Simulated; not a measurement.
# CuSn: freezing in a mode

Aim: for CuSn, freeze in mode 13 at growing amplitude.

Method: DFT PBEsol, scalar-relativistic, plane waves, PAW.

2 further runs of the same task are left out: 2 set aside as unsound or not needed. Runs told in other sessions of the task aren't counted.

## 1. The starting structure

Symmetry: P6_3/mmc, No. 194, hexagonal system. The conventional cell has a = 4.120 Å, b = 4.120 Å, c = 4.975 Å, α = 90.00°, β = 90.00°, γ = 120.00°. Around Cu (site symmetry -3m) lie 2 Cu at 2.49 Å and 6 Sn at 2.68 Å. Sn (site symmetry -6m2) has 6 Cu at 2.68 Å in its first shell of neighbours.

As a file:

```cif
data_structure
_symmetry_space_group_name_H-M 'P 1'
_symmetry_Int_Tables_number 1
_cell_length_a 4.1200
_cell_length_b 4.1200
_cell_length_c 9.9490
_cell_angle_alpha 90.000
_cell_angle_beta 90.000
_cell_angle_gamma 120.000
_cell_volume 146.25
loop_
_atom_site_label
_atom_site_type_symbol
_atom_site_fract_x
_atom_site_fract_y
_atom_site_fract_z
_atom_site_occupancy
Cu1 Cu 0.00000 0.00000 0.00000 1
Cu2 Cu 0.00000 0.00000 0.50000 1
Cu3 Cu 0.00000 0.00000 0.25000 1
Cu4 Cu 0.00000 0.00000 0.75000 1
Sn1 Sn 0.33333 0.66667 0.12500 1
Sn2 Sn 0.33333 0.66667 0.62500 1
Sn3 Sn 0.66667 0.33333 0.37500 1
Sn4 Sn 0.66667 0.33333 0.87500 1
```

It is built from the cell relaxed beforehand with the same method (18.28 Å³/atom).

## 2. Zero of energy

The cell is repeated 2 times, 8 atoms in all. The reference gives a free energy of -50154.6452 eV, pressure 0.02 GPa, largest force 0.000 eV/Å and gap on the mesh none (metal). It was computed beforehand with the settings of the runs below.

## 3. Setting up freezing in a mode

Mode 13 of the phonon run on this cell, counted from the lowest, is frozen in: each atom moves by x times its row below, so x is the largest displacement.

```
atom     ux      uy     uz
 Cu1  0.000  -1.000  0.000
 Cu2  0.000  -1.000  0.000
 Cu3  0.000   1.000  0.000
 Cu4  0.000   1.000  0.000
 Sn5  0.000   0.000  0.000
 Sn6  0.000   0.000  0.000
 Sn7  0.000   0.000  0.000
 Sn8  0.000   0.000  0.000
```

## 4. At x = -0.200 Å

input.yaml

```yaml
crystal:
  lattice:
    - [4.1199822656, 0.0, 0.0]
    - [-2.0599911328, 3.5680093052, 0.0]
    - [0.0, 0.0, 9.949008162]
  atoms:
    - { symbol: Cu, position: [0.0280268327, 0.0560536655, 0.0] }
    - { symbol: Cu, position: [0.0280268327, 0.0560536655, 0.5] }
    - { symbol: Cu, position: [-0.0280268327, -0.0560536655, 0.25] }
    - { symbol: Cu, position: [-0.0280268327, -0.0560536655, 0.75] }
    - { symbol: Sn, position: [0.3333333333, 0.6666666667, 0.125] }
    - { symbol: Sn, position: [0.3333333333, 0.6666666667, 0.625] }
    - { symbol: Sn, position: [0.6666666667, 0.3333333333, 0.375] }
    - { symbol: Sn, position: [0.6666666667, 0.3333333333, 0.875] }
basis:
  ecutwfc: 420
kpoints:
  mp_grid: { grid: [12, 12, 6] }
hamiltonian:
  xc: pbesol
scf:
  occupations: { method: gaussian, width: 0.15 }
output:
  forces: true
  stress: true
  eigenvalues: true
```

Launch:

```sh
$ dft run input.yaml --threads 2 --pin off --max-ram 5120MiB --backend cpu --events-out ev --progress --plain --runs-dir out
```

The log of the run (excerpt; [...] marks lines left out):

```text
Warning: RAYON_NUM_THREADS=2 ignored (pool sized by the plan → 2); use --threads N
[...]
Pseudopotentials: kind: paw
Pseudopotential: Cu, paw, valence charge 19, recommended cutoff 420 eV (normal), Cu.paw
Pseudopotential: Sn, paw, valence charge 14, recommended cutoff 420 eV (normal), Sn.paw
Functional definition: PBEsol
[...]
Crystal: 8 atoms, lattice volume = 146.252 Å³
Basis set: ecut = 420 eV, 2817 PW (Γ), exchange–correlation on 60×60×144 points (8 copies of the dense FFT grid, shifted against one another)
Bands: 80, of which v1, the nominal top of the filled ones, is band 66 counted from 1 (65 counted from 0)
Symmetry: 8 space group operations
Space group: Cmc21 (ITA 36), of the structure as read, at distance tolerance 5.3e-5 Å
k-points: 172 of 864 (time reversal used)
[...]
SCF iter   1: F=—  HF=-50154.333764 eV  |F-HF|=—  |Δ(HF+E_count)|=         —  Δρ=1.12e-2  dr2=1.08e-1  ethr=1.77e-3  ⟨swp⟩=6.1  Hψ=52830  notcnv=0  defer=287
[...]
SCF iter   8: F=-50154.310837 eV  HF=-50154.310837 eV  |F-HF|=4.14e-9  |Δ(HF+E_count)|=   9.05e-9  Δρ=2.80e-6  dr2=1.20e-8  ethr=7.58e-11  ⟨swp⟩=9.9  Hψ=60156  notcnv=0
[...]
SCF converged after 8 iterations
Free energy (F): -50154.310837 eV
[...]
E sigma→0 (E₀):  -50154.296695 eV
Entropy (-TS):   -0.028283 eV (-3.535 meV/atom)
Fermi energy:    13.552174 eV
[...]
--- Forces (eV/Å), atoms counted from 1 ---
  atom   1  Cu     0.00000000    -0.88518255    -0.04886406
  atom   2  Cu     0.00000000    -0.88518255    -0.04886406
  atom   3  Cu    -0.00000000     0.88518255    -0.04886406
  atom   4  Cu    -0.00000000     0.88518255    -0.04886406
  atom   5  Sn    -0.00000000     0.27413292     0.04886416
  atom   6  Sn    -0.00000000     0.27413292     0.04886416
  atom   7  Sn     0.00000000    -0.27413292     0.04886416
  atom   8  Sn     0.00000000    -0.27413292     0.04886416
[...]
--- Stress (GPa, compression-positive) ---
        0.759149      -0.000000       0.000000
       -0.000000       2.485815      -0.000000
        0.000000      -0.000000       0.803734
  P = ⅓ Tr σ = 1.3496 GPa (13.496 kbar)
--- Band table (eV; the first three rows and the last of 172) ---
[...]
```

Wall time 50 s (2 threads of Intel Xeon 6975P-C (Granite Rapids), shared host); peak memory 1.5 GiB.

## 5. At x = 0.150 Å

Changes to input.yaml since step 4:

```diff
@@ -6,6 +6,6 @@
   atoms:
-    - { symbol: Cu, position: [0.0280268327, 0.0560536655, 0.0] }
-    - { symbol: Cu, position: [0.0280268327, 0.0560536655, 0.5] }
-    - { symbol: Cu, position: [-0.0280268327, -0.0560536655, 0.25] }
-    - { symbol: Cu, position: [-0.0280268327, -0.0560536655, 0.75] }
+    - { symbol: Cu, position: [-0.0210201246, -0.0420402491, 0.0] }
+    - { symbol: Cu, position: [-0.0210201246, -0.0420402491, 0.5] }
+    - { symbol: Cu, position: [0.0210201246, 0.0420402491, 0.25] }
+    - { symbol: Cu, position: [0.0210201246, 0.0420402491, 0.75] }
     - { symbol: Sn, position: [0.3333333333, 0.6666666667, 0.125] }
```

Launch:

```sh
$ dft run input.yaml --threads 2 --pin off --max-ram 5120MiB --backend cpu --events-out ev --progress --plain --runs-dir out
```

The log of the run (excerpt; [...] marks lines left out):

```text
Warning: RAYON_NUM_THREADS=2 ignored (pool sized by the plan → 2); use --threads N
[...]
Pseudopotentials: kind: paw
Pseudopotential: Cu, paw, valence charge 19, recommended cutoff 420 eV (normal), Cu.paw
Pseudopotential: Sn, paw, valence charge 14, recommended cutoff 420 eV (normal), Sn.paw
Functional definition: PBEsol
[...]
Crystal: 8 atoms, lattice volume = 146.252 Å³
Basis set: ecut = 420 eV, 2817 PW (Γ), exchange–correlation on 60×60×144 points (8 copies of the dense FFT grid, shifted against one another)
Bands: 80, of which v1, the nominal top of the filled ones, is band 66 counted from 1 (65 counted from 0)
Symmetry: 8 space group operations
Space group: Cmc21 (ITA 36), of the structure as read, at distance tolerance 5.3e-5 Å
k-points: 172 of 864 (time reversal used)
[...]
SCF converged after 8 iterations
Free energy (F): -50154.462015 eV
[...]
E sigma→0 (E₀):  -50154.447971 eV
Entropy (-TS):   -0.028088 eV (-3.511 meV/atom)
Fermi energy:    13.556800 eV
[...]
--- Forces (eV/Å), atoms counted from 1 ---
  atom   1  Cu    -0.00000000     0.63178450     0.02038055
  atom   2  Cu    -0.00000000     0.63178450     0.02038055
  atom   3  Cu     0.00000000    -0.63178450     0.02038055
  atom   4  Cu     0.00000000    -0.63178450     0.02038055
  atom   5  Sn    -0.00000000     0.15156627    -0.02038060
  atom   6  Sn    -0.00000000     0.15156627    -0.02038060
  atom   7  Sn     0.00000000    -0.15156627    -0.02038060
  atom   8  Sn     0.00000000    -0.15156627    -0.02038060
[...]
--- Stress (GPa, compression-positive) ---
        0.406119      -0.000000       0.000000
       -0.000000       1.377991      -0.000000
        0.000000      -0.000000       0.474791
  P = ⅓ Tr σ = 0.7530 GPa (7.530 kbar)
--- Band table (eV; the first three rows and the last of 172) ---
[...]
```

It took 43 s on 2 threads of Intel Xeon 6975P-C (Granite Rapids), shared host; peak memory 1.5 GiB.

## 6. At x = -0.100 Å

Changes to input.yaml since step 5:

```diff
@@ -6,6 +6,6 @@
   atoms:
-    - { symbol: Cu, position: [-0.0210201246, -0.0420402491, 0.0] }
-    - { symbol: Cu, position: [-0.0210201246, -0.0420402491, 0.5] }
-    - { symbol: Cu, position: [0.0210201246, 0.0420402491, 0.25] }
-    - { symbol: Cu, position: [0.0210201246, 0.0420402491, 0.75] }
+    - { symbol: Cu, position: [0.0140134164, 0.0280268327, 0.0] }
+    - { symbol: Cu, position: [0.0140134164, 0.0280268327, 0.5] }
+    - { symbol: Cu, position: [-0.0140134164, -0.0280268327, 0.25] }
+    - { symbol: Cu, position: [-0.0140134164, -0.0280268327, 0.75] }
     - { symbol: Sn, position: [0.3333333333, 0.6666666667, 0.125] }
```

Launch:

```sh
$ dft run input.yaml --threads 2 --pin off --max-ram 5120MiB --backend cpu --events-out ev --progress --plain --runs-dir out
```

The log of the run (excerpt; [...] marks lines left out):

```text
[...]
SCF converged after 8 iterations
Free energy (F): -50154.565361 eV
[...]
E sigma→0 (E₀):  -50154.551357 eV
Entropy (-TS):   -0.028007 eV (-3.501 meV/atom)
Fermi energy:    13.559781 eV
[...]
--- Forces (eV/Å), atoms counted from 1 ---
  atom   1  Cu     0.00000000    -0.40552437    -0.00599106
  atom   2  Cu     0.00000000    -0.40552437    -0.00599106
  atom   3  Cu    -0.00000000     0.40552437    -0.00599106
  atom   4  Cu    -0.00000000     0.40552437    -0.00599106
  atom   5  Sn    -0.00000000     0.06656744     0.00599106
  atom   6  Sn    -0.00000000     0.06656744     0.00599106
  atom   7  Sn     0.00000000    -0.06656744     0.00599106
  atom   8  Sn     0.00000000    -0.06656744     0.00599106
[...]
--- Stress (GPa, compression-positive) ---
        0.157821      -0.000000       0.000000
       -0.000000       0.589564      -0.000000
        0.000000      -0.000000       0.276270
  P = ⅓ Tr σ = 0.3412 GPa (3.412 kbar)
--- Band table (eV; the first three rows and the last of 172) ---
[...]
```

Wall time 45 s (2 threads of Intel Xeon 6975P-C (Granite Rapids), shared host); peak memory 1.5 GiB.

[end of part 1 of 2]
